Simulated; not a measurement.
# NiI2 (R-3m): local probes and further properties

Aim: for NiI2 (R-3m) in the cell below, make these runs: field gradients and densities at the nuclei; the cell as listed in the source, atoms relaxed; band edges over the zone; levels beside the band edges.

The COD entry's cell or inner coordinates are ideal or old and differ from later refinements, so a difference from it is no clean test against experiment.

Computed with an electronic-structure code (DFT PBE+U (U_eff = 6.2 eV on Ni 3d), scalar-relativistic, plane waves, PAW, unless a step's input says otherwise).

The runs add the D3(BJ) dispersion term to the functional named.

**1. The system as given**

The structure is trigonal, space group R-3m (No. 166). The conventional cell has a = 3.948 Å, b = 3.948 Å, c = 19.725 Å, α = 90.00°, β = 90.00°, γ = 120.00°. Ni (site symmetry -3m) has 6 I at 2.76 Å as nearest neighbours. I (site symmetry 3m) has 3 Ni at 2.76 Å as nearest neighbours.

Coordinates:

```
CELL_PARAMETERS angstrom
1.97401 -1.13970 13.15013
0.00000 2.27939 13.15013
-1.97401 -1.13970 13.15013
ATOMIC_POSITIONS crystal
Ni 0.00000 0.00000 0.00000
I 0.12703 0.12703 0.12703
I 0.37297 0.37297 0.37297
Ni 0.50000 0.50000 0.50000
I 0.62703 0.62703 0.62703
I 0.87297 0.87297 0.87297
```

An earlier run at PBE+U (U_eff = 6.2 eV on Ni 3d) left this cell at 29.585 Å³/atom and -0.01 GPa (8×8×8 mesh). The large moments point both ways and cancel.

**2. Field gradients and densities at the nuclei**

The input, input.yaml:

```yaml
crystal:
  lattice:
    - [1.974013119, -1.1396970058, 13.1501281207]
    - [0.0, 2.2793940111, 13.1501281207]
    - [-1.974013119, -1.1396970058, 13.1501281207]
  atoms:
    - { symbol: Ni, position: [0.0, 0.0, 0.0], spin: 1.68 }
    - { symbol: I, position: [0.1270281653, 0.1270281653, 0.1270281653] }
    - { symbol: I, position: [0.3729718809, 0.3729718809, 0.3729718809] }
    - { symbol: Ni, position: [0.5, 0.5, 0.5], spin: -1.68 }
    - { symbol: I, position: [0.6270281191, 0.6270281191, 0.6270281191] }
    - { symbol: I, position: [0.8729718347, 0.8729718347, 0.8729718347] }
basis:
  ecutwfc: 420
  ecutrho_ratio: 4
kpoints:
  mp_grid: { grid: [8, 8, 8] }
hamiltonian:
  xc: pbe
  hubbard: { sites: [{ species: Ni, l: d, u_eff: 6.2 }] }
  dispersion: d3bj
scf:
  occupations: { method: gaussian, width: 0.05 }
  lower_state_search: "off"
output:
  forces: true
  stress: true
  eigenvalues: true
  populations: true
  hubbard: { sites: [{ species: Ni, l: d }] }
  efg:
    contact_densities: true
    quadrupole_moments_barn: { I: -0.68822, Ni: 0.162 }
magnetization:
  spin_polarized: true
checkpoint:
  read: start.run
  write: ck
  compress: false
  write_wavefunctions: false
  write_every: 100000
```

start.run is the folder with the converged state of an earlier run on this cell.

On the command line:

```console
dft run input.yaml --threads 4 --pin off --max-ram 10240MiB --backend cpu --events-out ev --progress --plain --runs-dir out
```

The program printed:

```text
Warning: RAYON_NUM_THREADS=4 ignored (pool sized by the plan → 4); use --threads N
Ni: projections on atomic orbitals take those of the free atom [Ne] 3s2 3p6 3d8 4s2, of charge +0.00 (hamiltonian.pseudopotentials.projection_atoms); the dataset's partial waves leave at most 1.6e-6 of an orbital's norm unspanned inside its sphere
I: projections on atomic orbitals take those of the free atom [Kr] 4d10 5s2 5p5, of charge +0.00 (hamiltonian.pseudopotentials.projection_atoms); the dataset's partial waves leave at most 9.4e-6 of an orbital's norm unspanned inside its sphere
I: output.efg is read without spin–orbit coupling, which moves field gradients at and beside such atoms by some per cent and up to a factor of two; PAW files take it under magnetization.noncollinear and magnetization.spin_orbit
Engine: dft, x86_64-unknown-linux-gnu
Pseudopotentials: kind: paw
Pseudopotential: Ni, paw, valence charge 18, recommended cutoff 420 eV (normal), Ni.paw
Pseudopotential: I, paw, valence charge 17, recommended cutoff 420 eV (normal), I.paw
Functional definition: PBE
  parameter kappa = 0.804
  parameter beta = 0.06672455060314922
  exchange = pbe_x(kappa = kappa, mu = beta*pi^2/3)
  correlation = pbe_c(beta = beta)
scf.n_extra_bands: the run solves 78 bands and not the automatic 65, as the state that it takes up was solved on those
Crystal: 6 atoms, lattice volume = 177.509 Å³
Basis set: ecut = 420 eV, 3505 PW (Γ), exchange–correlation on 180×180×180 points (8 copies of the dense FFT grid, shifted against one another)
Bands: 78, of which v1, the nominal top of the filled ones, is band 52 counted from 1 (51 counted from 0)
Symmetry: 12 space group operations
Space group: R-3m (ITA 166), of the structure as read, at distance tolerance 5.6e-5 Å
Magnetic group: BNS 166.102 (UNI 1332), of the structure as read, at distance tolerance 5.6e-5 Å
k-points: 65 of 512
Non-local potential: Ni, projectors of the file, l = 0: 3, l = 1: 2, l = 2: 3, l = 3: 1
Non-local potential: I, projectors of the file, l = 0: 2, l = 1: 2, l = 2: 2, l = 3: 2
PAW form: soft (Blöchl's): semilocal exchange-correlation on the pseudo side does not see the compensation charge
PAW one-centre angular grid: Ni, 590 points (default); XC on 64 Gauss nodes
PAW one-centre angular grid: I, 590 points (default); XC on 64 Gauss nodes
Initial density: read from a saved state, or passed on in memory by an earlier SCF of this step, an earlier step, the calling program or the single point that the run made first
Stability of the state it starts from, as read at its close in the collinear treatment: not read negative (Ritz values of 1 − χ₀K, real part plus size of imaginary part, from 0.32 to 0.50, by its mixing steps under the symmetry group of the SCF that read it); its run was given moments
Starting moments: Σ|m| = 3.36 μB on 2 of 6 sites; this step starts from the density that it was given
Initial wavefunctions: pseudopotential atomic-orbital guess
Functional: x = pbe(κ = 0.804, μ = 0.2195149727645171), c = pbe(β = 0.06672455060314922)
the translation (0.5, 0.5, 0.5) carries every atom to within crystal.symmetry.tolerance of an atom of its element with the starting moment reversed, but both spin channels are solved: the run starts from a saved state that isn't shown to keep it, or this solve from the single point that its walk made first
iter 1 solved again at ethr=6.11e-7 eV; its pass at ethr=3.10e-3 eV (dr2=6.36e-4 eV) is discarded
SCF iter   1: F=—  HF=-41730.784209 eV  |F-HF|=—  |Δ(HF+E_count)|=         —  Δρ=3.98e-7 (↑3.98e-7 ↓3.74e-7)  dr2=3.11e-10  dr2_m=6.81e-11  M=0.000 μB ∫|m|=4.030 μB  β_m=0.30  ethr=6.11e-7  ⟨swp⟩=7.6  Hψ=77600  notcnv=0  defer=19
eigensolver tolerance schedule: the retry pair's looser diagonalisation over-reported the residual by 2040892.09 of it (diagonalisation noise at an unbounded share of the residual, at the tolerance the schedule requests for it); recorded, not acted on — ethr = c·dr2/N_el stays at c = 1.0e-1
preconditioner: auto → Resta (q_TF=auto, 2.496 Å⁻¹)  ε∞=3.0  [insulator: Δε(μ)=1.442 eV  Ē_g=13.589 eV  σ=0.050 eV  W_gap=1.00  n_scr=52 (ndim 8)  ℏωp=19.3 eV  f_vac=0.100  D(μ)=0.00/eV (n_scr^D=0)  ε∞_Penn≈3.0]
spin=Collinear: Resta preconditioning applied to the charge; magnetization (m = ρ↑ − ρ↓) channel mixes plain (no charge-response kernel on spin).
SCF iter   2: F=—  HF=-41730.784241 eV  |F-HF|=—  |Δ(HF+E_count)|=   3.27e-5  Δρ=2.91e-7 (↑2.91e-7 ↓2.82e-7)  dr2=2.05e-10  dr2_m=2.60e-11  M=0.000 μB ∫|m|=4.030 μB  β_m=0.24  ethr=1.00e-12  ⟨swp⟩=11.7  Hψ=55464  notcnv=0
SCF iter   3: F=-41730.784241 eV  HF=-41730.784241 eV  |F-HF|=5.82e-11  |Δ(HF+E_count)|=  1.46e-11  Δρ=2.07e-7 (↑2.07e-7 ↓1.98e-7)  dr2=1.09e-10  dr2_m=1.68e-11  M=0.000 μB ∫|m|=4.030 μB  ethr=1.00e-12  ⟨swp⟩=1.0  Hψ=21244  notcnv=0
SCF 1 converged in 3 iterations: F = -41730.784241 eV  dr2 = 1.09e-10
SCF converged after 3 iterations
Magnetization: 0.0000 μB (52.0000 up, 52.0000 down)
Absolute magnetization: 4.0283 μB (∫|ρ↑−ρ↓|, with the PAW one-centre terms)
Spin contamination: 1.9955 ħ² per cell (⟨S²⟩ above its minimum at these occupations)
Per-site moments (μB) at R_I (Å): [(1.5276060777026792, 1.1402450388829812), (-0.13889137028523804, 1.1402446135669735), (0.1388912206754913, 1.1402450388829812), (-1.5276052649899787, 1.1402446135669735), (0.1388912206754918, 1.1402450388829817), (-0.1388913702852373, 1.1402446135669735)]
Free energy (F): -41730.784241 eV
Harris-Foulkes:  -41730.784241 eV  (|F-HF|=5.82e-11)
Internal energy: -41730.784241 eV  (E = F + TS)
E sigma→0 (E₀):  -41730.784241 eV
Fermi energy:    8.280439 eV
--- Per-component energies (eV) ---
  E_band       = -2405.673343
  E_kinetic    = 1308.063467
  E_local      = -18700.720850  (includes V_loc(G=0)·N_el)
  E_nonlocal   = 920.697037
  E_hartree    = 8782.614302
  E_xc         = -676.240367
  E_vxc        = -725.529955  (∫ρ·V_xc dr)
  E_hubbard    = 2.522933  (on-site DFT+U / exact-exchange correction)
  E_vhub       = -47.494711  (the Hubbard potential's part of the band-sum identity)
  E_paw        = -22530.915221  (= ΣΔE_a)
  E_vpaw       = -2725.918609  (= ΣTr[D̂ρ^β])
  E_aug_tail   = 0.000962  (compensation charges beyond the density's cutoff)
  E_ewald      = -10834.734454
  E_disp       = -2.072049  (pairwise vdW)
  E_smearing   = -0.000000  (= −TS)
  E_closure    = 0.000000  (closes the sum)
  Σ components = -41730.784241   (vs F -41730.784241, Δ=0.00e0)
--- Forces (eV/Å), atoms counted from 1 ---
  atom   1  Ni     0.00000000    -0.00000000     0.00000000
  atom   2  I      0.00000000    -0.00000000     0.00414336
  atom   3  I      0.00000000     0.00000000    -0.00415489
  atom   4  Ni     0.00000000     0.00000000    -0.00000000
  atom   5  I     -0.00000000    -0.00000000     0.00415489
  atom   6  I      0.00000000     0.00000000    -0.00414336
  max |Σ_I F_I| component: 1.73e-18 eV/Å
--- Stress (GPa, compression-positive) ---
        0.003581      -0.000000       0.000000
        0.000000       0.003581       0.000000
       -0.000000       0.000000      -0.041531
  P = ⅓ Tr σ = -0.0115 GPa (-0.115 kbar)
--- PAW observables at the nuclei: V_zz in 10²¹ V/m², potentials from the cell's mean, atoms counted from 1 ---
  atom   1  Ni V_zz =    +0.605697   η = 0.0000   by run symmetry: allowed   C_q = +2.3726 MHz
            electrostatic potential = -3566.140045 V   contact ρ = 130392.106179 e/Å³   contact ρ_s (e/Å³): all electrons -1.763541, valence +2.593871
  atom   2  I  V_zz =    -7.088960   η = 0.0000   by run symmetry: allowed   C_q = +117.9680 MHz
            electrostatic potential = -8889.006867 V   contact ρ = 1603935.562616 e/Å³   contact ρ_s (e/Å³): all electrons -2.327902, valence -2.269187
  atom   3  I  V_zz =    -7.088852   η = 0.0000   by run symmetry: allowed   C_q = +117.9662 MHz
            electrostatic potential = -8889.006868 V   contact ρ = 1603935.562641 e/Å³   contact ρ_s (e/Å³): all electrons +2.327896, valence +2.269175
  atom   4  Ni V_zz =    +0.605685   η = 0.0000   by run symmetry: allowed   C_q = +2.3726 MHz
            electrostatic potential = -3566.140049 V   contact ρ = 130392.106189 e/Å³   contact ρ_s (e/Å³): all electrons +1.763542, valence -2.593868
  atom   5  I  V_zz =    -7.088852   η = 0.0000   by run symmetry: allowed   C_q = +117.9662 MHz
            electrostatic potential = -8889.006868 V   contact ρ = 1603935.562641 e/Å³   contact ρ_s (e/Å³): all electrons +2.327896, valence +2.269175
  atom   6  I  V_zz =    -7.088960   η = 0.0000   by run symmetry: allowed   C_q = +117.9680 MHz
            electrostatic potential = -8889.006867 V   contact ρ = 1603935.562616 e/Å³   contact ρ_s (e/Å³): all electrons -2.327902, valence -2.269187
--- Band table (eV; the first three rows and the last of 130) ---
  k-point 0 ↑: bands = ["-97.1395", "-95.2338", "-57.5294", "-57.5036", "-57.5036", "-55.6551", "-55.6494", "-55.6494", "-36.7486", "-36.7486", "-36.7483", "-36.7483", "-36.7294", "-36.7294", "-36.7280", "-36.7280", "-36.7233", "-36.7228", "-36.7170", "-36.7170", "-36.7170", "-36.7170", "-36.7007", "-36.7007", "-36.6995", "-36.6995", "-36.6940", "-36.6935", "-5.4891", "-5.2533", "-4.7141", "-4.3980", "0.7648", "0.7648", "1.6263", "1.9255", "1.9255", "2.3147", "2.7636", "2.7636", "3.6147", "4.5660", "5.5898", "6.2859", "6.2859", "7.2018", "7.2018", "7.4139", "7.4139", "7.4168", "7.5261", "7.5261", "9.5007", "9.5007", "11.4702", "12.3376", "12.6152", "12.6626", "14.1141", "14.1141", "14.3672", "14.3672", "16.0695", "16.2281", "16.3259", "16.5339", "16.5339", "16.8741", "16.8741", "17.1155", "18.1653", "18.2654", "18.5776", "18.7649", "18.7649", "18.8567", "18.8567", "19.6897"]
  k-point 1 ↑: bands = ["-97.1395", "-95.2338", "-57.5294", "-57.5036", "-57.5036", "-55.6551", "-55.6494", "-55.6494", "-36.7485", "-36.7483", "-36.7483", "-36.7481", "-36.7294", "-36.7294", "-36.7281", "-36.7280", "-36.7231", "-36.7226", "-36.7170", "-36.7169", "-36.7167", "-36.7167", "-36.7008", "-36.7007", "-36.6997", "-36.6995", "-36.6938", "-36.6934", "-5.3757", "-5.1455", "-4.6566", "-4.3450", "0.7736", "0.7957", "1.6811", "1.8987", "1.9399", "2.3896", "2.7226", "2.7873", "3.6614", "4.4535", "5.4831", "6.1268", "6.2066", "6.4322", "6.6858", "6.8939", "6.9748", "7.2108", "7.4040", "7.5407", "9.2295", "9.4724", "12.0924", "12.6792", "12.9310", "13.3630", "13.7573", "14.4404", "14.5252", "14.6890", "15.3493", "15.8105", "15.9631", "16.0682", "16.5135", "16.7705", "17.2536", "17.5474", "18.0252", "18.0749", "18.2011", "18.8694", "18.9395", "19.5032", "19.5876", "19.9700"]
  k-point 2 ↑: bands = ["-97.1395", "-95.2338", "-57.5293", "-57.5037", "-57.5036", "-55.6551", "-55.6495", "-55.6494", "-36.7484", "-36.7483", "-36.7476", "-36.7474", "-36.7294", "-36.7294", "-36.7285", "-36.7281", "-36.7226", "-36.7223", "-36.7170", "-36.7168", "-36.7161", "-36.7160", "-36.7009", "-36.7008", "-36.7000", "-36.6995", "-36.6934", "-36.6931", "-5.0710", "-4.8562", "-4.5198", "-4.2137", "0.7916", "0.9001", "1.7706", "1.8442", "1.9829", "2.5224", "2.6341", "2.8466", "3.7490", "4.0402", "4.8859", "5.0207", "5.5587", "6.0342", "6.0649", "6.3506", "6.3616", "6.7752", "7.1782", "7.4301", "9.1443", "9.4249", "11.6216", "11.8740", "13.2280", "13.8104", "13.9806", "14.7008", "15.0430", "15.1509", "15.2865", "15.6493", "16.0579", "16.2675", "16.7313", "17.1602", "17.3400", "17.8011", "17.9530", "18.6610", "18.6694", "18.8095", "19.2843", "20.0518", "20.9614", "20.9642"]
  k-point 64 ↓: bands = ["-97.1395", "-95.2338", "-57.5293", "-57.5036", "-57.5036", "-55.6551", "-55.6494", "-55.6494", "-36.7486", "-36.7486", "-36.7483", "-36.7483", "-36.7294", "-36.7294", "-36.7280", "-36.7280", "-36.7233", "-36.7228", "-36.7170", "-36.7170", "-36.7170", "-36.7170", "-36.7007", "-36.7007", "-36.6995", "-36.6995", "-36.6940", "-36.6935", "-5.4537", "-5.3195", "-4.6139", "-4.4689", "0.7648", "0.7648", "1.6402", "1.9255", "1.9255", "2.3214", "2.7636", "2.7636", "3.7822", "4.0811", "6.2852", "6.2852", "6.5408", "6.6567", "7.2318", "7.2318", "7.3564", "7.3564", "7.5543", "7.5543", "9.5008", "9.5008", "12.0415", "12.2445", "12.4164", "12.5025", "14.1668", "14.1668", "14.3001", "14.3001", "15.7915", "15.8482", "16.6505", "16.6505", "16.7972", "16.7972", "16.8691", "17.0752", "18.3978", "18.4902", "18.6325", "18.6325", "18.7640", "18.7640", "19.3489", "19.3852"]
Occupation matrices written to <dir>
--- Löwdin populations: 6 sites ---
  site symbol       q [e]    m [muB]
     0     Ni     17.1602     1.4825
     1      I     17.3094    -0.2500
     2      I     17.3094     0.2500
     3     Ni     17.1602    -1.4825
     4      I     17.3094     0.2500
     5      I     17.3094    -0.2500
  spilling = 0.004250 (of n_electrons = 104.000000)
--- Occupation matrices: 2 shells (run DFT+U table (all-electron-ortho-atomic); ε = 7.72e-4) ---
  Ni0 d_3D: site group D3d (-3m)
  Ni0 d_3D up     Tr n = 4.9867  λ = 0.997 0.997 0.997 0.998 0.998  [5× z2 0.20 (T2g 0.60) Eg(0.80)]
  Ni0 d_3D dn     Tr n = 3.4876  λ = 0.252 0.252 0.994 0.994 0.995  [2× xz 0.34 (Eg 1.00) Eg(1.00) | 3× z2 0.33 (T2g 1.00) Eg(0.67)]
  Ni3 d_3D: site group D3d (-3m)
  Ni3 d_3D up     Tr n = 3.4876  λ = 0.252 0.252 0.994 0.994 0.995  [2× xz 0.34 (Eg 1.00) Eg(1.00) | 3× z2 0.33 (T2g 1.00) Eg(0.67)]
  Ni3 d_3D dn     Tr n = 4.9867  λ = 0.997 0.997 0.997 0.998 0.998  [5× z2 0.20 (T2g 0.60) Eg(0.80)]
  Tr n, λ and their labels are of the run-group-symmetrised matrices; stabiliser: 24 of 48 elements of G0×{1,Θ} (closed), max defect 7.0e-7 at τ = 1.6e-4
```

Wall time 28 s (4 threads of AMD EPYC 7B13 (Zen 3), shared host); peak memory 2.4 GiB.

In short: volume 29.585 Å³/atom, pressure -0.01 GPa, mesh gap 1.44 eV, moments in the atoms' spheres Ni 1.53, -1.53; I -0.14, 0.14 μB.

```
site  Vzz (10²¹ V/m²)     η  isotope  CQ (MHz)
 Ni1            0.606  0.00     61Ni      2.37
  I2           -7.089  0.00     127I    117.97
  I3           -7.089  0.00     127I    117.97
 Ni4            0.606  0.00     61Ni      2.37
  I5           -7.089  0.00     127I    117.97
  I6           -7.089  0.00     127I    117.97
```

[end of part 1 of 4]
